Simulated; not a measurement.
# An interface of Ag on W, part 2 of 3

Aim: for W, strain Ag to the base's plane, then build the interface, and read its line-up and energy.

DFT r2SCAN, scalar-relativistic, plane waves, PAW. Earlier steps stand in the parts before.

## 5. Variant: symmetry.detect false, ecutrho_ratio 9, occupations.width 0.15

File input.yaml:

```yaml
crystal:
  lattice:
    - [2.840520725, -2.02962e-05, 0.0141319871]
    - [-1.4202779396, 2.4599935522, 0.0]
    - [1.4323501624, 0.8269677518, 2.4150540811]
  atoms:
    - { symbol: Ag, position: [0.0, 0.0, 0.0] }
  symmetry: { detect: false }
basis:
  ecutwfc: 500
  ecutrho_ratio: 9
kpoints:
  mp_grid: { grid: [12, 12, 14] }
hamiltonian:
  xc: r2scan
scf:
  occupations: { method: gaussian, width: 0.15 }
output:
  forces: true
  eigenvalues: true
  stress: true
```

Command:

```
$ dft run input.yaml --threads 2 --pin off --max-ram 5120MiB --backend cpu --events-out ev --progress --plain --runs-dir out
```

What it wrote (excerpt; [...] marks lines left out):

```text
Warning: RAYON_NUM_THREADS=2 ignored (pool sized by the plan → 2); use --threads N
[...]
Pseudopotentials: kind: paw
Pseudopotential: Ag, paw, valence charge 19, recommended cutoff 500 eV (meta_gga), Ag.paw
Functional definition: r2SCAN
[...]
Crystal: 1 atoms, lattice volume = 16.809 Å³
Basis set: ecut = 500 eV, 423 PW (Γ), exchange–correlation on 128×128×144 points (64 copies of the dense FFT grid, shifted against one another)
[...]
--- Forces (eV/Å), atoms counted from 1 ---
  atom   1  Ag    -0.00000003     0.00000004    -0.00000001
[...]
--- Stress (GPa, compression-positive) ---
        4.983704      -0.054437      -0.004534
       -0.054437       5.046563      -0.002618
       -0.004534      -0.002618       0.010947
  P = ⅓ Tr σ = 3.3471 GPa (33.471 kbar)
--- Band table (eV; the first three rows and the last of 1012) ---
  k-point 0: bands = ["-77.0404", "-39.5653", "-39.5583", "-39.5574", "9.6223", "12.3044", "12.5407", "12.5419", "13.5258", "13.5815", "34.0186", "37.1826", "38.3438", "38.4232"]
[...]
```

It took 8.7 s on 2 threads of AMD EPYC 9R45 (Zen 5), shared host; peak memory 0.84 GiB.

| run | ending | energy change | pressure (GPa) | gap (eV) | force (eV/Å) | cycles | time |
| --- | --- | --- | --- | --- | --- | --- | --- |
| step 4 | converged | 0 | 3.3 | 0.00 | 0.00 | 6 | 3.1 s |
| variant | converged | 0.0 meV/atom (σ→0) | 3.3 | 0.00 | 0.00 | 6 | 8.7 s |

Changing the use of symmetry, numerical grids and smearing leaves the energy as it was (0.0 meV/atom). Cost: 8.7 s against 3.1 s.

## 6. The interface cell

4 atoms of Ag (111) lie on 4 atoms of W (111), repeated as a superlattice. The planes that meet are W and Ag at one interface, W and Ag at the other. The film continues the base's lattice.

The stack as built. Its planes from the bottom up:

| plane | atoms per cell | height over the lowest (Å) |
| --- | --- | --- |
| 1 | W | 0.00 |
| 2 | W | 2.32 |
| 3 | W | 4.64 |
| 4 | W | 6.96 |
| 5 | Ag | 9.32 |
| 6 | Ag | 11.73 |
| 7 | Ag | 14.13 |
| 8 | Ag | 16.54 |

## 7. Relaxing the stack

File input.yaml:

```yaml
crystal:
  lattice:
    - [2.8405558791, 0.0, 0.0]
    - [-1.4202779396, 2.4599935522, 0.0]
    - [11.4584781963, 6.6155554712, 18.899267953]
  atoms:
    - { symbol: W, position: [0.5243724124, 0.2621862062, 0.0264560512] }
    - { symbol: W, position: [0.5309917662, 0.2654958831, 0.1491753104] }
    - { symbol: W, position: [0.5376111201, 0.26880556, 0.2718945696] }
    - { symbol: W, position: [0.5442304739, 0.272115237, 0.3946138289] }
    - { symbol: Ag, position: [0.5442304739, 0.272115237, 0.5196138289] }
    - { symbol: Ag, position: [0.5376111201, 0.26880556, 0.6468945696] }
    - { symbol: Ag, position: [0.5309917662, 0.2654958831, 0.7741753104] }
    - { symbol: Ag, position: [0.5243724124, 0.2621862062, 0.9014560512] }
basis:
  ecutwfc: 500
kpoints:
  mp_grid: { grid: [12, 12, 2] }
hamiltonian:
  xc: r2scan
scf:
  occupations: { method: gaussian, width: 0.1 }
output:
  forces: true
  stress: true
  eigenvalues: true
  populations: true
  write_density: true
  write_potential: true
  elf: true
  volumetric_format: npy
relax:
  adjacent_minimum: "off"
  f_tol: 0.02
  max_steps: 70
  cell: { fix: [a, b, gamma], stress_tol: 0.15 }
```

Command:

```
$ dft run input.yaml --threads 2 --pin off --max-ram 5120MiB --backend cpu --events-out ev --progress --plain --runs-dir out
```

What it wrote:

```text
Warning: RAYON_NUM_THREADS=2 ignored (pool sized by the plan → 2); use --threads N
[... 10 set-up lines as earlier in the session ...]
Crystal: 8 atoms, lattice volume = 132.063 Å³
Basis set: ecut = 500 eV, 3333 PW (Γ), exchange–correlation on 96×96×720 points (64 copies of the dense FFT grid, shifted against one another)
Bands: 80, of which v1, the nominal top of the filled ones, is band 66 counted from 1 (65 counted from 0)
[... 1 set-up line as earlier in the session ...]
Space group: C2/m (ITA 12), of the structure as read, at distance tolerance 5.1e-5 Å
k-points: 86 of 288
Non-local potential: W, projectors of the file, l = 0: 3, l = 1: 2, l = 2: 2, l = 3: 1
[... 2 set-up lines as earlier in the session ...]
PAW frozen core: W, regenerated for the run's functional (the file was generated under x = pbe(κ = 0.804, μ = 0.2195149727645171), c = pbe(β = 0.06672455060314922))
[... 1 set-up line as earlier in the session ...]
PAW one-centre angular grid: W, 590 points (default); XC on 160 Gauss nodes
[... 4 set-up lines as earlier in the session ...]
SCF iter   1: F=—  HF=-72001.748338 eV  |F-HF|=—  |Δ(HF+E_count)|=         —  Δρ=1.02e-2  dr2=3.29e-1  dr2_τ=1.65e-1  ethr=1.77e-3  ⟨swp⟩=5.2  Hψ=21473  notcnv=0  defer=91
preconditioner: auto → Kerker (q_TF=auto, 2.728 Å⁻¹)  [metal: Δε(μ)=0.001 eV  Ē_g=7.475 eV  σ=0.100 eV  W_gap=0.00  n_scr=52 (ndim 8)  ℏωp=26.6 eV  f_vac=0.000  D(μ)=6.14/eV (n_scr^D=64)]
SCF iter   2: F=—  HF=-72001.777164 eV  |F-HF|=—  |Δ(HF+E_count)|=   2.88e-2  Δρ=5.17e-3  dr2=3.56e-2  dr2_τ=6.29e-3  ethr=2.49e-4  ⟨swp⟩=1.0  Hψ=7916  notcnv=0  defer=137
SCF iter   3: F=—  HF=-72001.778749 eV  |F-HF|=—  |Δ(HF+E_count)|=   1.58e-3  Δρ=2.61e-3  dr2=1.02e-2  dr2_τ=6.14e-4  ethr=2.69e-5  ⟨swp⟩=1.3  Hψ=6342  notcnv=0  defer=137
SCF iter   4: F=—  HF=-72001.779235 eV  |F-HF|=—  |Δ(HF+E_count)|=   4.85e-4  Δρ=5.28e-4  dr2=1.41e-3  dr2_τ=3.36e-5  ethr=7.75e-6  ⟨swp⟩=2.0  Hψ=8035  notcnv=0  defer=137
SCF iter   5: F=—  HF=-72001.779347 eV  |F-HF|=—  |Δ(HF+E_count)|=   1.13e-4  Δρ=2.78e-4  dr2=1.70e-3  dr2_τ=1.95e-5  ethr=1.07e-6  ⟨swp⟩=2.4  Hψ=9117  notcnv=0  defer=137
SCF iter   6: F=—  HF=-72001.779355 eV  |F-HF|=—  |Δ(HF+E_count)|=   7.36e-6  Δρ=1.24e-4  dr2=1.42e-4  dr2_τ=2.61e-6  ethr=1.07e-6  ⟨swp⟩=1.0  Hψ=6305  notcnv=0  defer=137
SCF iter   7: F=—  HF=-72001.779339 eV  |F-HF|=—  |Δ(HF+E_count)|=   1.54e-5  Δρ=4.11e-5  dr2=5.52e-6  dr2_τ=2.04e-7  ethr=1.07e-7  ⟨swp⟩=2.2  Hψ=7451  notcnv=0  defer=137
SCF iter   8: F=—  HF=-72001.779555 eV  |F-HF|=—  |Δ(HF+E_count)|=   2.16e-4  Δρ=1.05e-5  dr2=1.34e-7  dr2_τ=1.59e-8  ethr=4.18e-9  ⟨swp⟩=2.0  Hψ=8908  notcnv=0  defer=137
SCF iter   9: F=-72001.779555 eV  HF=-72001.779555 eV  |F-HF|=4.63e-8  |Δ(HF+E_count)|=   2.52e-8  Δρ=3.95e-6  dr2=6.42e-8  dr2_τ=1.41e-9  ethr=7.58e-11  ⟨swp⟩=13.5  Hψ=44452  notcnv=0
SCF 1 converged in 9 iterations: F = -72001.779555 eV  dr2 = 6.42e-8
relax step   1: F+E_penalty+E_count = -72001.77955499 eV  Δ(F+E_penalty+E_count) = +0.000e0 eV  max|allowed force component| = 4.024e-1 eV/Å  Δτ_max = 0.0000 Å  P = +0.377 GPa  Ω = 132.063 Å³  fix = [a, b, gamma]  reactions: a -2.260, b -1.592 GPa; gamma +0.386 GPa/rad  (9 SCF iters, dr2 threshold 1.00e-7 eV, accepted)
[... from here on, the SCF cycles and remarks between the steps are left out ...]
relax step   2: F+E_penalty+E_count = -72001.72923373 eV  Δ(F+E_penalty+E_count) = +5.032e-2 eV  max|allowed force component| = 5.583e-1 eV/Å  Δτ_max = 0.1656 Å  P = -7.177 GPa  Ω = 136.860 Å³  energy of the carried Pulay correction = -2.809e-3 eV  fix = [a, b, gamma]  (9 SCF iters, dr2 threshold 8.00e-7 eV, rejected (line search))
relax step   3: F+E_penalty+E_count = -72001.81047521 eV  Δ(F+E_penalty+E_count) = -3.092e-2 eV  max|allowed force component| = 2.584e-1 eV/Å  Δτ_max = 0.0507 Å  P = -0.770 GPa  Ω = 132.725 Å³  energy of the carried Pulay correction = -3.938e-4 eV  fix = [a, b, gamma]  reactions: a -3.832, b -1.953 GPa; gamma +1.085 GPa/rad  (13 SCF iters, accepted)
relax step   4: F+E_penalty+E_count = -72001.86704956 eV  Δ(F+E_penalty+E_count) = -5.657e-2 eV  max|allowed force component| = 2.171e-1 eV/Å  Δτ_max = 0.0978 Å  P = -3.081 GPa  Ω = 134.177 Å³  energy of the carried Pulay correction = -1.250e-3 eV  fix = [a, b, gamma]  reactions: a -7.448, b -2.339 GPa; gamma +2.950 GPa/rad  (8 SCF iters, dr2 threshold 8.00e-7 eV, accepted)
relax step   5: F+E_penalty+E_count = -72001.95575776 eV  Δ(F+E_penalty+E_count) = -8.871e-2 eV  max|allowed force component| = 3.197e-1 eV/Å  Δτ_max = 0.1469 Å  P = -4.298 GPa  Ω = 135.147 Å³  energy of the carried Pulay correction = -1.817e-3 eV  fix = [a, b, gamma]  reactions: a -8.856, b -0.853 GPa; gamma +4.621 GPa/rad  (9 SCF iters, dr2 threshold 8.00e-7 eV, accepted)
relax step   6: F+E_penalty+E_count = -72002.04729399 eV  Δ(F+E_penalty+E_count) = -9.154e-2 eV  max|allowed force component| = 5.185e-1 eV/Å  Δτ_max = 0.1967 Å  P = -3.886 GPa  Ω = 135.238 Å³  energy of the carried Pulay correction = -1.870e-3 eV  fix = [a, b, gamma]  reactions: a -7.358, b +0.222 GPa; gamma +4.376 GPa/rad  (8 SCF iters, dr2 threshold 8.00e-7 eV, accepted)
relax step   7: F+E_penalty+E_count = -72001.59766789 eV  Δ(F+E_penalty+E_count) = +4.496e-1 eV  max|allowed force component| = 8.932e-1 eV/Å  Δτ_max = 0.1935 Å  P = +10.775 GPa  Ω = 128.958 Å³  energy of the carried Pulay correction = +1.874e-3 eV  fix = [a, b, gamma]  (9 SCF iters, dr2 threshold 8.00e-7 eV, rejected (line search))
relax step   8: F+E_penalty+E_count = -72002.06152549 eV  Δ(F+E_penalty+E_count) = -1.423e-2 eV  max|allowed force component| = 3.215e-1 eV/Å  Δτ_max = 0.0944 Å  P = -1.427 GPa  Ω = 134.097 Å³  energy of the carried Pulay correction = -1.203e-3 eV  fix = [a, b, gamma]  reactions: a -5.778, b +1.719 GPa; gamma +4.328 GPa/rad  (14 SCF iters, accepted)
relax step   9: F+E_penalty+E_count = -72002.07932353 eV  Δ(F+E_penalty+E_count) = -1.780e-2 eV  max|allowed force component| = 2.874e-1 eV/Å  Δτ_max = 0.0975 Å  P = +0.615 GPa  Ω = 132.676 Å³  energy of the carried Pulay correction = -3.643e-4 eV  fix = [a, b, gamma]  reactions: a -3.877, b +3.392 GPa; gamma +4.197 GPa/rad  (9 SCF iters, dr2 threshold 8.00e-7 eV, accepted)
relax step  10: F+E_penalty+E_count = -72002.08749799 eV  Δ(F+E_penalty+E_count) = -8.174e-3 eV  max|allowed force component| = 2.319e-1 eV/Å  Δτ_max = 0.0154 Å  P = +0.517 GPa  Ω = 132.646 Å³  energy of the carried Pulay correction = -3.469e-4 eV  fix = [a, b, gamma]  reactions: a -3.887, b +3.247 GPa; gamma +4.119 GPa/rad  (7 SCF iters, dr2 threshold 8.00e-7 eV, accepted)
relax step  11: F+E_penalty+E_count = -72002.10284657 eV  Δ(F+E_penalty+E_count) = -1.535e-2 eV  max|allowed force component| = 3.189e-2 eV/Å  Δτ_max = 0.0331 Å  P = -0.751 GPa  Ω = 133.570 Å³  energy of the carried Pulay correction = -8.929e-4 eV  fix = [a, b, gamma]  reactions: a -4.568, b +2.091 GPa; gamma +3.845 GPa/rad  (8 SCF iters, dr2 threshold 8.00e-7 eV, accepted)
relax step  12: F+E_penalty+E_count = -72002.10322384 eV  Δ(F+E_penalty+E_count) = -3.773e-4 eV  max|allowed force component| = 1.421e-2 eV/Å  Δτ_max = 0.0103 Å  P = -0.920 GPa  Ω = 133.634 Å³  energy of the carried Pulay correction = -9.310e-4 eV  fix = [a, b, gamma]  reactions: a -4.676, b +1.926 GPa; gamma +3.812 GPa/rad  (7 SCF iters, dr2 threshold 1.53e-7 eV, accepted)
relax step  13: F+E_penalty+E_count = -72002.10427116 eV  Δ(F+E_penalty+E_count) = -1.047e-3 eV  max|allowed force component| = 1.417e-2 eV/Å  Δτ_max = 0.0000 Å  P = -0.913 GPa  Ω = 133.634 Å³  fix = [a, b, gamma]  reactions: a -4.672, b +1.929 GPa; gamma +3.811 GPa/rad  stress off target by 2.96e-2 GPa on what of the cell is left free  SCF on the basis re-selected at this cell (its energy is not comparable with the rows above)  (6 SCF iters)
basis re-selected at this cell: Δ(F+E_penalty+E_count) = -1.047e-3 eV, ΔP = +0.007 GPa vs the last step (what re-selecting the basis moved, of the pressure what is left beyond the Pulay correction that the steps carried, after the strain that the cell walked since its last selection, with what the two solves' SCF thresholds leave and, on support functions, any second-order correction that the steps lacked; it is no measure of the basis error at this ecutwfc). This SCF's stress stands 2.96e-2 GPa from its target on what of the cell is left free (relax.cell.stress_tol is 1.50e-1 GPa) and its largest allowed force component is 1.42e-2 eV/Å (relax.f_tol is 2.00e-2 eV/Å): within both
SCF converged after 6 iterations
Free energy (F): -72002.104271 eV
Harris-Foulkes:  -72002.104271 eV  (|F-HF|=4.37e-11)
Internal energy: -72002.082245 eV  (E = F + TS)
E sigma→0 (E₀):  -72002.093258 eV
Entropy (-TS):   -0.022026 eV (-2.753 meV/atom)
Fermi energy:    19.350826 eV
--- Per-component energies (eV) ---
  E_band       = -1407.734432
  E_kinetic    = 3910.236282
  E_local      = -15055.113781  (includes V_loc(G=0)·N_el)
  E_nonlocal   = 329.906036
  E_hartree    = 6802.836922
  E_xc         = -1708.269476
  E_vxc        = -2089.371781  (∫ρ·V_xc dr)
  E_paw        = -50060.216198  (= ΣΔE_a)
  E_vpaw       = -2238.647930  (= ΣTr[D̂ρ^β])
  E_aug_tail   = 0.000060  (compensation charges beyond the density's cutoff)
  E_vtau       = 129.583968  (kinetic-family band-sum trace: ∫τ·v_τ [+ j·A + Jᵃ·Aᵃ] dr)
  E_ewald      = -16217.073052
  E_core_change = -4.389038  (= ΣΔE_core)
  E_smearing   = -0.022026  (= −TS)
  E_closure    = -0.000000  (closes the sum)
  Σ components = -72002.104271   (vs F -72002.104271, Δ=0.00e0)
--- Forces (eV/Å), atoms counted from 1 ---
  atom   1  W      0.01417045     0.00818131     0.01299586
  atom   2  W      0.00015938     0.00009202    -0.00307066
  atom   3  W     -0.00015938    -0.00009202     0.00307066
  atom   4  W     -0.01417045    -0.00818131    -0.01299586
  atom   5  Ag     0.01006717     0.00581228     0.00811775
  atom   6  Ag     0.00041058     0.00023705     0.00073360
  atom   7  Ag    -0.00041058    -0.00023705    -0.00073360
  atom   8  Ag    -0.01006717    -0.00581228    -0.00811775
  max |Σ_I F_I| component: 3.47e-18 eV/Å
--- Stress (GPa, compression-positive) ---
       -3.262574      -3.275448       0.042433
       -3.275448       0.519587       0.024499
        0.042433       0.024499       0.004169
  P = ⅓ Tr σ = -0.9129 GPa (-9.129 kbar)
--- Band table (eV; the first three rows and the last of 86) ---
  k-point 0: bands = ["-75.4656", "-75.4656", "-75.3155", "-75.3079", "-56.4145", "-56.3773", "-56.3232", "-56.2972", "-38.0949", "-38.0904", "-37.9853", "-37.9852", "-37.9849", "-37.9849", "-37.9532", "-37.8810", "-37.8510", "-37.8491", "-37.8404", "-37.8391", "-20.6338", "-20.3392", "-19.8439", "-19.5594", "-19.5382", "-19.5005", "-19.4936", "-19.4099", "-19.4052", "-19.3796", "-19.3393", "-19.2911", "10.0451", "10.9331", "11.4901", "12.3602", "12.4081", "12.5636", "12.6869", "13.1165", "14.0044", "14.1815", "14.1817", "14.2137", "14.2146", "14.2993", "14.3180", "14.3208", "14.3221", "14.3246", "15.2113", "15.2131", "15.2143", "15.2212", "15.3651", "15.5086", "15.5138", "15.8746", "15.8811", "16.7541", "17.2411", "17.4990", "17.8597", "18.4825", "18.9087", "19.0032", "19.0618", "19.0721", "19.1249", "19.2322", "19.4281", "19.7479", "21.0462", "21.1581", "21.5731", "22.5276", "22.6715", "23.0150", "23.6636", "23.9477"]
[... 3 lines left out ...]
--- Relaxed structure (12 steps of the walk, 10 accepted, 1 SCFs on fresh bases) ---
  F+E_penalty+E_count = -72002.10427116 eV   max|allowed force component| = 1.417e-2 eV/Å   (the final SCF, on the basis selected at the relaxed cell)
  cell:  # Å, volume = 133.6342 Å³
    - [2.8405370015786033, -1.0898942680647985e-5, -0.010355908304330703]
    - [-1.42027793960056, 2.4599935521996765, 6.248208020362054e-12]
    - [11.389474978440756, 6.575716444837175, 19.06887123118257]
  atoms:
    - { symbol: W, position: [0.5077842657531473, 0.25389213287657364, 0.0269039756475491] }
    - { symbol: W, position: [0.330902470071174, 0.165451235035587, 0.14881668190527947] }
    - { symbol: W, position: [0.7377004162288257, 0.3688502081144128, 0.27225319814472054] }
    - { symbol: W, position: [0.5608186205468528, 0.2804093102734262, 0.394165904402451] }
    - { symbol: Ag, position: [0.5352278699534656, 0.26761393497673236, 0.5218582959340659] }
    - { symbol: Ag, position: [0.5347074392315267, 0.26735371961576293, 0.6473084405876369] }
    - { symbol: Ag, position: [0.5338954470684731, 0.26694772353423657, 0.7737614394623631] }
    - { symbol: Ag, position: [0.5333750163465325, 0.26668750817326625, 0.8992115841159343] }
--- Löwdin populations: 8 sites ---
  site symbol       q [e]
     0      W     13.9555
     1      W     13.8275
     2      W     13.8275
     3      W     13.9555
     4     Ag     18.7634
     5     Ag     18.8890
     6     Ag     18.8890
     7     Ag     18.7634
  spilling = 0.008553 (of n_electrons = 132.000000)
```

Run time: 4.5 min. Hardware: 2 threads of AMD EPYC 9R45 (Zen 5), shared host; peak memory 1.4 GiB.

Step by step:

```csv
step,energy from step 1 (eV/cell),largest force component (eV/Å),pressure (GPa),volume (Å³)
1,0.0000,0.4024,0.38,132.06
2,0.0503,0.5583,-7.18,136.86
3,-0.0309,0.2584,-0.77,132.73
4,-0.0875,0.2171,-3.08,134.18
5,-0.1762,0.3197,-4.30,135.15
6,-0.2677,0.5185,-3.89,135.24
7,0.1819,0.8932,10.78,128.96
8,-0.2820,0.3215,-1.43,134.10
9,-0.2998,0.2874,0.61,132.68
10,-0.3079,0.2319,0.52,132.65
11,-0.3233,0.0319,-0.75,133.57
12,-0.3237,0.0142,-0.92,133.63
13,-0.3247,0.0142,-0.91,133.63
```

Step 1 is the start. Step 13 repeats the geometry before it on a plane-wave basis chosen anew for that cell, so its energy need not be comparable with the rows above. Steps 2, 7 were tried and not accepted.

|  | before | after | change |
| --- | --- | --- | --- |
| a (Å) | 2.841 | 2.841 | 0.0 % |
| b (Å) | 2.841 | 2.841 | 0.0 % |
| c (Å) | 23.070 | 23.164 | +0.4 % |
| β (°) | 60.22 | 60.75 | +0.9 % |
| volume (Å³/atom) | 16.51 | 16.70 | +1.2 % |
| shortest distance (Å) | 2.841 | 2.603 | -8.3 % |
| space group (0.01 Å) | C2/m | C2/m | same |

The run keeps the 4 symmetry operations of the start, so it could not have lowered the symmetry.

Plane-averaged electrostatic potential energy of an electron across the stack, counted from the Fermi level:

z (Å), V (eV) and a bar:
```
     0.00     -13.84 ###########
     0.42     -21.58 
     0.85     -18.22 #####
     1.06     -12.86 ############
     1.49      -2.58 #########################
     1.91      -3.14 #########################
     2.34     -14.06 ##########
     2.76     -21.93 
     3.19     -18.28 #####
     3.40     -12.78 ############
     3.82      -2.53 ##########################
     4.25      -2.83 #########################
     4.67     -13.41 ###########
     5.10     -21.77 
     5.31     -21.79 
     5.74     -13.44 ###########
     6.16      -2.81 #########################
     6.59      -2.88 #########################
     7.01     -13.49 ###########
     7.44     -21.50 #
     7.65     -21.44 #
     8.07     -13.23 ###########
     8.50      -2.46 ##########################
     8.92       0.03 #############################
     9.35      -5.74 #####################
     9.56      -9.51 ################
     9.99     -13.13 ############
    10.41      -9.41 ################
    10.84      -1.79 ###########################
    11.26       0.72 ##############################
    11.47      -1.00 ############################
    11.90      -8.46 ##################
    12.32     -13.01 ############
    12.75     -10.26 ###############
    13.17      -2.74 #########################
    13.60       0.86 ##############################
    13.81      -0.10 #############################
    14.24      -7.07 ####################
    14.66     -12.69 ############
    15.09     -11.30 ##############
    15.51      -4.13 #######################
    15.72      -0.71 ############################
    16.15       0.35 #############################
    16.57      -6.00 #####################
    17.00     -12.33 #############
    17.42     -11.99 #############
    17.85      -5.33 ######################
    18.06      -1.72 ###########################
    18.49      -0.36 ############################
    18.91      -7.79 ###################
```

By site:

| atom | Löwdin electrons |
| --- | --- |
| W1 | 13.96 |
| W2 | 13.83 |
| W3 | 13.83 |
| W4 | 13.96 |
| Ag5 | 18.76 |
| Ag6 | 18.89 |
| Ag7 | 18.89 |
| Ag8 | 18.76 |

The Löwdin counts miss 1.13 of the 132 electrons, which the atomic orbitals do not span, so they are no charges.

The maps below are laid out on this run's own conventional cell (a, b, c = 4.920, 2.841, 19.198 Å).

Density in a lattice plane of the grid's cell (edges 4.92 and 19.20 Å, at 0.000 of the third edge), which holds W and Ag.

Ten even steps from '0' (0.10 e/Å³) to '9' (18.84 e/Å³):
```
000000
900002
000000
000120
000320
000000
093000
000000
000003
000005
000000
001200
000000
020000
020000
000000
000220
000000
002000
002000
```
Columns run along the first of these edges and rows up along the second, over one cell in 6 and 20 even steps from the bottom left corner. Atoms in the plane (fractional): W at (0.33, 0.03), W at (0.61, 0.15), W at (0.19, 0.27), W at (0.46, 0.39), Ag at (0.83, 0.52), Ag at (0.21, 0.65), Ag at (0.59, 0.77), Ag at (0.96, 0.90).

ELF in the same plane.

Ten even steps from '0' (0.14) to '9' (0.82):
```
111110
910005
100000
000550
000650
010000
195000
020000
200016
200127
330212
347025
353313
083624
173555
444021
433822
335313
427252
628154
```
Columns run along the first of these edges and rows up along the second, over one cell in 6 and 20 even steps from the bottom left corner. Atoms in the plane (fractional): W at (0.33, 0.03), W at (0.61, 0.15), W at (0.19, 0.27), W at (0.46, 0.39), Ag at (0.83, 0.52), Ag at (0.21, 0.65), Ag at (0.59, 0.77), Ag at (0.96, 0.90).

Both are smooth fields of the valence electrons: close to the nuclei they are not physical.

Outside the cores ELF peaks at 0.59 between the atoms, 1.6 Å from W.

[end of part 2 of 3]
